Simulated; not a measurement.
**Rb: energies, forces and stress near the listed structure**

A set of self-consistent runs on Rb under swapped elements, distortions that keep the symmetry, to map its energy surface near the listed cell.

Method: DFT PBE, scalar-relativistic, plane waves, PAW.

1 further run of the same task is left out (set aside as unsound or not needed).

**1. The starting structure**

It takes space group Pnma (No. 62, orthorhombic). The conventional cell has a = 5.740 Å, b = 4.640 Å, c = 12.380 Å, α = 90.00°, β = 90.00°, γ = 90.00°. Around Rb (site symmetry m) lie 2 Rb at 3.56 Å.

Coordinates:

```
CELL_PARAMETERS angstrom
5.74000 0.00000 0.00000
0.00000 4.64000 0.00000
0.00000 0.00000 12.38000
ATOMIC_POSITIONS crystal
Rb 0.04700 0.25000 0.89300
Rb 0.45300 0.75000 0.39300
Rb 0.54700 0.25000 0.60700
Rb 0.95300 0.75000 0.10700
```

The structure comes from the Crystallography Open Database.

**2. A change within the space group**

What differs from the listed cell: strain xx, yy, zz, yz, xz, xy = +0.3, +4.4, -6.6, +0.0, +0.0, +0.0 %; atoms moved by 0.25 Å root mean square, at most 0.25 Å.

input.yaml

```yaml
crystal:
  lattice:
    - [5.7579662, 0.0, 0.0]
    - [0.0, 4.8437888, 0.0]
    - [0.0, 0.0, 11.5571014]
  atoms:
    - { symbol: Rb, position: [0.0860462925, 0.25, 0.9019466461] }
    - { symbol: Rb, position: [0.4139537075, 0.75, 0.4019466461] }
    - { symbol: Rb, position: [0.5860462925, 0.25, 0.5980533539] }
    - { symbol: Rb, position: [0.9139537075, 0.75, 0.0980533539] }
basis:
  ecutwfc: 420
kpoints:
  mp_grid: { grid: [8, 10, 4] }
hamiltonian:
  xc: pbe
scf:
  occupations: { method: gaussian, width: 0.1 }
output:
  forces: true
  stress: true
  eigenvalues: true
```

Launch:

```
dft run input.yaml --threads 1 --pin off --max-ram 1331MiB --backend cpu --events-out ev --progress --plain --runs-dir out
```

Log, cut to the lines that bear on the results:

```text
Warning: RAYON_NUM_THREADS=1 ignored (pool sized by the plan → 1); use --threads N
[...]
Pseudopotentials: kind: paw
Pseudopotential: Rb, paw, valence charge 9, recommended cutoff 420 eV (normal), Rb.paw
Functional definition: PBE
[...]
Crystal: 4 atoms, lattice volume = 322.332 Å³
Basis set: ecut = 420 eV, 6281 PW (Γ), exchange–correlation on 80×72×160 points (8 copies of the dense FFT grid, shifted against one another)
Bands: 22, of which v1, the nominal top of the filled ones, is band 18 counted from 1 (17 counted from 0)
Symmetry: 8 space group operations
Space group: Pnma (ITA 62), of the structure as read, at distance tolerance 6.9e-5 Å
k-points: 90 of 320
[...]
SCF iter   1: F=—  HF=-13067.853279 eV  |F-HF|=—  |Δ(HF+E_count)|=         —  Δρ=1.12e-3  dr2=1.58e-2  ethr=1.77e-3  ⟨swp⟩=8.4  Hψ=10053  notcnv=0
[...]
SCF iter   7: F=-13067.854812 eV  HF=-13067.854812 eV  |F-HF|=4.70e-8  |Δ(HF+E_count)|=   5.84e-7  Δρ=3.08e-6  dr2=6.15e-8  ethr=2.78e-10  ⟨swp⟩=9.1  Hψ=11134  notcnv=0
[...]
SCF converged after 7 iterations
Free energy (F): -13067.854812 eV
[...]
E sigma→0 (E₀):  -13067.845335 eV
Entropy (-TS):   -0.018954 eV (-4.739 meV/atom)
Fermi energy:    2.573742 eV
[...]
--- Forces (eV/Å), atoms counted from 1 ---
  atom   1  Rb     0.42647094    -0.00000000    -0.76033624
  atom   2  Rb    -0.42647094    -0.00000000    -0.76033624
  atom   3  Rb     0.42647094     0.00000000     0.76033624
  atom   4  Rb    -0.42647094     0.00000000     0.76033624
[...]
--- Stress (GPa, compression-positive) ---
       -0.180887      -0.000000       0.000000
       -0.000000       2.097921       0.000000
        0.000000       0.000000       1.783333
  P = ⅓ Tr σ = 1.2335 GPa (12.335 kbar)
--- Band table (eV; the first three rows and the last of 90) ---
  k-point 0: bands = ["-26.9076", "-26.9025", "-26.7774", "-26.7722", "-11.2832", "-11.2356", "-11.2101", "-11.1991", "-10.9574", "-10.9368", "-10.7912", "-10.7645", "-10.7495", "-10.6942", "-10.6922", "-10.6799", "0.4237", "1.6753", "1.8742", "3.5159", "3.8111", "4.0157"]
[...]
```

It took 28 s on 1 thread of an x86-64 CPU, shared host; peak memory 0.8 GiB.

**3. Changed: ecutwfc 25.7 Ry, xc revpbe, dr2_threshold 1.0e-06**

input.yaml, as its differences from that of step 2:

```diff
@@ -11,3 +11,3 @@
 basis:
-  ecutwfc: 420
+  ecutwfc: "25.7 Ry"
 kpoints:
@@ -15,8 +15,9 @@
 hamiltonian:
-  xc: pbe
+  xc: revpbe
 scf:
   occupations: { method: gaussian, width: 0.1 }
+  convergence: { dr2_threshold: 1.0e-06 }
 output:
   forces: true
+  eigenvalues: true
   stress: true
-  eigenvalues: true
```

Launch:

```
dft run input.yaml --threads 1 --pin off --max-ram 1331MiB --backend cpu --events-out ev --progress --plain --runs-dir out
```

Log, cut to the lines that bear on the results:

```text
Warning: basis.ecutwfc = 349.6663132609458 eV is below the records' recommended 420 eV, and the density's cutoff is lower with it unless basis.ecutrho_ratio is high enough to keep the records' density cutoff: compare with a run at a higher cutoff
Warning: scf.convergence.dr2_threshold = 1e-6 eV is looser than this run's default, which is 1e-7 eV or tighter. The error in the forces grows as the threshold's square root, so leave the key out unless less accurate forces are enough
Warning: output.stress: scf.convergence.dr2_threshold = 1e-6 eV is looser than the 4e-10 eV advised for a printed stress (1e-10 eV for each atom of the cell: 4). What an SCF threshold leaves in a stress goes as its square root, and in the free energy as the threshold itself, and one [...]
Warning: RAYON_NUM_THREADS=1 ignored (pool sized by the plan → 1); use --threads N
[...]
[... 2 set-up lines as earlier in the session ...]
Functional definition: revPBE
[...]
Crystal: 4 atoms, lattice volume = 322.332 Å³
Basis set: ecut = 349.6663132609458 eV, 4769 PW (Γ), exchange–correlation on 72×60×144 points (8 copies of the dense FFT grid, shifted against one another)
Bands: 22, of which v1, the nominal top of the filled ones, is band 18 counted from 1 (17 counted from 0)
[... 2 set-up lines as earlier in the session ...]
k-points: 90 of 320
[...]
SCF iter   1: F=—  HF=-13087.056053 eV  |F-HF|=—  |Δ(HF+E_count)|=         —  Δρ=1.59e-3  dr2=2.22e-2  ethr=1.77e-3  ⟨swp⟩=7.9  Hψ=9725  notcnv=0
[...]
SCF iter   7: F=-13087.063720 eV  HF=-13087.063720 eV  |F-HF|=3.70e-9  |Δ(HF+E_count)|=   8.35e-7  Δρ=5.23e-6  dr2=2.37e-7  ethr=2.78e-9  ⟨swp⟩=8.1  Hψ=9949  notcnv=0
[...]
SCF converged after 7 iterations
Free energy (F): -13087.063720 eV
[...]
E sigma→0 (E₀):  -13087.054248 eV
Entropy (-TS):   -0.018944 eV (-4.736 meV/atom)
Fermi energy:    2.678723 eV
[...]
--- Forces (eV/Å), atoms counted from 1 ---
  atom   1  Rb     0.44680949    -0.00000000    -0.79261448
  atom   2  Rb    -0.44680949    -0.00000000    -0.79261448
  atom   3  Rb     0.44680949     0.00000000     0.79261448
  atom   4  Rb    -0.44680949     0.00000000     0.79261448
[...]
--- Stress (GPa, compression-positive) ---
       -0.015883      -0.000000       0.000000
       -0.000000       2.404618       0.000000
        0.000000       0.000000       2.048237
  P = ⅓ Tr σ = 1.4790 GPa (14.790 kbar)
--- Band table (eV; the first three rows and the last of 90) ---
  k-point 0: bands = ["-26.8812", "-26.8762", "-26.7526", "-26.7475", "-11.2580", "-11.2116", "-11.1860", "-11.1753", "-10.9308", "-10.9111", "-10.7685", "-10.7427", "-10.7343", "-10.6810", "-10.6777", "-10.6657", "0.5496", "1.8036", "1.9716", "3.6398", "3.9501", "4.1509"]
[...]
```

Wall time 22 s (1 thread of an x86-64 CPU, shared host); peak memory 0.67 GiB.

| run | ending | energy change | pressure (GPa) | gap (eV) | force (eV/Å) | cycles | time |
| --- | --- | --- | --- | --- | --- | --- | --- |
| step 2 | converged | - | 1.2 | 0.00 | 0.87 | 7 | 28 s |
| variant | converged | not comparable | 1.5 | 0.00 | 0.91 | 7 | 22 s |

After a change of functional the difference of the totals has no physical meaning; the largest force goes from 0.87 to 0.91 eV/Å. The cutoff changed too. The cutoff is under what these potentials recommend, as the log warns, so basis error is mixed in.

**4. One element swapped, cell strained: Rb → Cs, first probe**

What differs from the listed cell: Cs takes all sites of Rb, and lengths are scaled by 1.065 as a first guess of the size; strain xx, yy, zz, yz, xz, xy = -2.3, +4.4, +3.0, +0.0, +0.0, +0.0 %; atoms moved by 0.25 Å root mean square, at most 0.25 Å.

input.yaml

```yaml
crystal:
  lattice:
    - [5.9739469542, 0.0, 0.0]
    - [0.0, 5.1611334167, 0.0]
    - [0.0, 0.0, 13.5815523796]
  atoms:
    - { symbol: Cs, position: [0.0880192354, 0.25, 0.886211448] }
    - { symbol: Cs, position: [0.4119807646, 0.75, 0.386211448] }
    - { symbol: Cs, position: [0.5880192354, 0.25, 0.613788552] }
    - { symbol: Cs, position: [0.9119807646, 0.75, 0.113788552] }
basis:
  ecutwfc: 420
kpoints:
  mp_grid: { grid: [4, 4, 2] }
hamiltonian:
  xc: pbe
scf:
  occupations: { method: gaussian, width: 0.1 }
output:
  forces: true
  stress: true
  eigenvalues: true
```

Launch:

```
dft run input.yaml --threads 1 --pin off --max-ram 1331MiB --backend cpu --events-out ev --progress --plain --runs-dir out
```

Log, cut to the lines that bear on the results:

```text
[...]
SCF converged after 7 iterations
Free energy (F): -22682.186847 eV
[...]
E sigma→0 (E₀):  -22682.172717 eV
Entropy (-TS):   -0.028260 eV (-7.065 meV/atom)
Fermi energy:    2.704961 eV
[...]
--- Forces (eV/Å), atoms counted from 1 ---
  atom   1  Cs     0.19560353     0.00000000    -0.31320040
  atom   2  Cs    -0.19560353     0.00000000    -0.31320040
  atom   3  Cs     0.19560353     0.00000000     0.31320040
  atom   4  Cs    -0.19560353     0.00000000     0.31320040
[...]
--- Stress (GPa, compression-positive) ---
       -0.036295       0.000000       0.000000
        0.000000       0.659170       0.000000
        0.000000       0.000000       1.256151
  P = ⅓ Tr σ = 0.6263 GPa (6.263 kbar)
--- Band table (eV; the first three rows and the last of 18) ---
  k-point 0: bands = ["-21.4316", "-21.4192", "-21.3684", "-21.3557", "-8.5437", "-8.4339", "-8.2909", "-8.2679", "-8.2364", "-8.1982", "-8.1434", "-8.0963", "-8.0815", "-8.0536", "-8.0285", "-7.9901", "0.9327", "1.9427", "2.0219", "3.0157", "3.4685", "3.5963"]
[...]
```

Run time: 14 s. Hardware: 1 thread of an x86-64 CPU, shared host; peak memory 0.61 GiB.

**5. One element swapped, cell strained: Rb → Cs**

input.yaml, as its differences from that of step 4:

```diff
@@ -13,3 +13,3 @@
 kpoints:
-  mp_grid: { grid: [4, 4, 2] }
+  mp_grid: { grid: [8, 8, 4] }
 hamiltonian:
```

Launch:

```
dft run input.yaml --threads 1 --pin off --max-ram 1331MiB --backend cpu --events-out ev --progress --plain --runs-dir out
```

Log, cut to the lines that bear on the results:

```text
Warning: RAYON_NUM_THREADS=1 ignored (pool sized by the plan → 1); use --threads N
[...]
[... 1 set-up line as earlier in the session ...]
Pseudopotential: Cs, paw, valence charge 9, recommended cutoff 420 eV (normal), Cs.paw
[... 1 set-up line as earlier in the session ...]
[...]
Crystal: 4 atoms, lattice volume = 418.751 Å³
Basis set: ecut = 420 eV, 8175 PW (Γ), exchange–correlation on 80×72×192 points (8 copies of the dense FFT grid, shifted against one another)
Bands: 22, of which v1, the nominal top of the filled ones, is band 18 counted from 1 (17 counted from 0)
[... 1 set-up line as earlier in the session ...]
Space group: Pnma (ITA 62), of the structure as read, at distance tolerance 7.5e-5 Å
k-points: 75 of 256
[...]
SCF iter   1: F=—  HF=-22682.224521 eV  |F-HF|=—  |Δ(HF+E_count)|=         —  Δρ=1.26e-3  dr2=4.29e-2  ethr=1.77e-3  ⟨swp⟩=8.1  Hψ=8739  notcnv=0
[...]
SCF iter   7: F=-22682.219773 eV  HF=-22682.219773 eV  |F-HF|=5.44e-8  |Δ(HF+E_count)|=   1.16e-6  Δρ=2.65e-6  dr2=7.46e-8  ethr=2.78e-10  ⟨swp⟩=8.5  Hψ=10265  notcnv=0
[...]
SCF converged after 7 iterations
Free energy (F): -22682.219773 eV
[...]
E sigma→0 (E₀):  -22682.208485 eV
Entropy (-TS):   -0.022575 eV (-5.644 meV/atom)
Fermi energy:    2.725838 eV
[...]
--- Forces (eV/Å), atoms counted from 1 ---
  atom   1  Cs     0.19363864    -0.00000000    -0.31454678
  atom   2  Cs    -0.19363864    -0.00000000    -0.31454678
  atom   3  Cs     0.19363864     0.00000000     0.31454678
  atom   4  Cs    -0.19363864     0.00000000     0.31454678
[...]
--- Stress (GPa, compression-positive) ---
       -0.128702       0.000000       0.000000
        0.000000       0.734008       0.000000
        0.000000       0.000000       1.212125
  P = ⅓ Tr σ = 0.6058 GPa (6.058 kbar)
--- Band table (eV; the first three rows and the last of 75) ---
  k-point 0: bands = ["-21.4333", "-21.4209", "-21.3700", "-21.3573", "-8.5450", "-8.4354", "-8.2925", "-8.2696", "-8.2380", "-8.1993", "-8.1447", "-8.0980", "-8.0831", "-8.0551", "-8.0300", "-7.9913", "0.9328", "1.9415", "2.0230", "3.0148", "3.4680", "3.5963"]
[...]
```

Wall time 51 s (1 thread of an x86-64 CPU, shared host); peak memory 0.9 GiB.

(Continued in part 2 of 2.)
